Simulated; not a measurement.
**AlGeF (triplet): trial inputs and their diagnosis at distance Al2–Ge3 = 3.904 Å**

2 inputs are run for AlGeF (triplet) as typed; the log has to tell whether the result can be used and what must change.

The runs use an electronic-structure code, Gaussian basis; the settings change from run to run.

36 further runs of the same task are left out: 11 for a known fault of the program, 18 that didn't finish, 7 set aside as unsound or not needed.

## (1) What is computed

The geometry derives from a PBE0/def2-TZVP stationary point (not a proven minimum). One bond is set to the value named and the two fragments are kept rigid. No spin-orbit coupling is included. 

3 atoms, charge 0, spin multiplicity 3.

Atoms are counted from 1 here; the program's logs count them from 0.

Bond lengths: F1–Al2 1.648 Å.

## (2) Try 1

The input, in.yaml:

```yaml
crystal:
  periodic: [false, false, false]
  atoms:
    - {symbol: F, position_ang: [0.000000, 0.000000, -2.400133]}
    - {symbol: Al, position_ang: [0.000000, 0.000000, -0.751933]}
    - {symbol: Ge, position_ang: [0.000000, 0.000000, 3.152067]}
basis:
  gaussian: {orbitals: def2-SVP}
magnetization: {spin_polarized: false, initial_magnetization: 2}
correlation: {method: fic_mrcisd_q, electrons: outside_noble_gas, active_space: {window: {electrons: 4, orbitals: 4}, states: [{multiplicity: 3, weights: [1, 1]}], root: 2}}
```

On the command line:

```
dft run in.yaml --threads 1 --pin off --events-out ev --progress --plain --max-ram 2393MiB
```

Standard output:

```text
Error: the active space averages no state 2, counted from zero
```

Wall time 0.03 s (1 thread of Intel Xeon Platinum 8488C, shared host).

What is wrong: The run was refused. The root asked for lies beyond the states averaged. Fix: average more states or name a lower root.

## (3) Try 2

The input, in.yaml:

```yaml
crystal:
  periodic: [false, false, false]
  atoms:
    - {symbol: F, position_ang: [0.000000, 0.000000, -2.400133]}
    - {symbol: Al, position_ang: [0.000000, 0.000000, -0.751933]}
    - {symbol: Ge, position_ang: [0.000000, 0.000000, 3.152067]}
basis:
  gaussian: {orbitals: cc-pVDZ}
magnetization: {spin_polarized: false, initial_magnetization: 2}
correlation: {method: sc_nevpt2, electrons: outside_noble_gas, active_space: {window: {electrons: 4, orbitals: 4}, states: [{multiplicity: 3, weights: [1, 1, 1, 1, 1, 1, 1, 1, 1, 1, 1, 1, 1, 1, 1, 1, 1, 1, 1, 1, 1, 1, 1, 1, 1, 1, 1, 1, 1, 1]}]}}
```

The command is unchanged.

Standard output:

```text
Functional definition: HF
  name "HF"
  cite "Fock, Z. Phys. 61, 126 (1930) doi:10.1007/BF01340294"
  parent pbe
  exchange = exact_x
  correlation = 0
1076 factors; integrals over basis functions are off by at most 2.0e-7 eV
mean field evaluation 1: about -65760.0146 eV, gradient 3.0e1 eV
mean field evaluation 2: about -65760.0400 eV, gradient 3.0e1 eV
mean field evaluation 4: about -65762.1046 eV, gradient 1.4e0 eV
mean field evaluation 8: about -65762.1244 eV, gradient 2.8e-1 eV
mean field evaluation 16: about -65761.8951 eV, gradient 3.8e-1 eV
mean field evaluation 32: about -65762.1219 eV, gradient 8.5e-2 eV
mean field evaluation 64: about -65761.8960 eV, gradient 5.0e-7 eV
mean field -65762.12503451 eV, -2416.7135198490 hartree, gradient 9.7e-6 eV, S^2 2.000000; 9 other end points of the search recorded, 0 dependent functions left out
reference -65762.12503451 eV, -2416.7135198490 hartree; 28, 26 occupied and 31, 33 virtual orbitals, 1076 factors
Error: 30 states are sought, and the space of determinants holds 15 states of this symmetry and spin
```

Run time: 6.5 s. Hardware: 1 thread of Intel Xeon Platinum 8488C, shared host.

What is wrong: The run stopped with an error. The list of states asked for (weights, spin or count) can't be met. To mend it, mend what the message names.

## (4) Summary

```tsv
try	level	ended	cause	time
1	MRCISD+Q(4,4)/def2-SVP	refused	the root asked for lies beyond the states averaged	0.03 s
2	NEVPT2(4,4)/cc-pVDZ	stopped by an error	the list of states asked for (weights, spin or count) can't be met	6.5 s
```

1 refused, 1 stopped by an error.
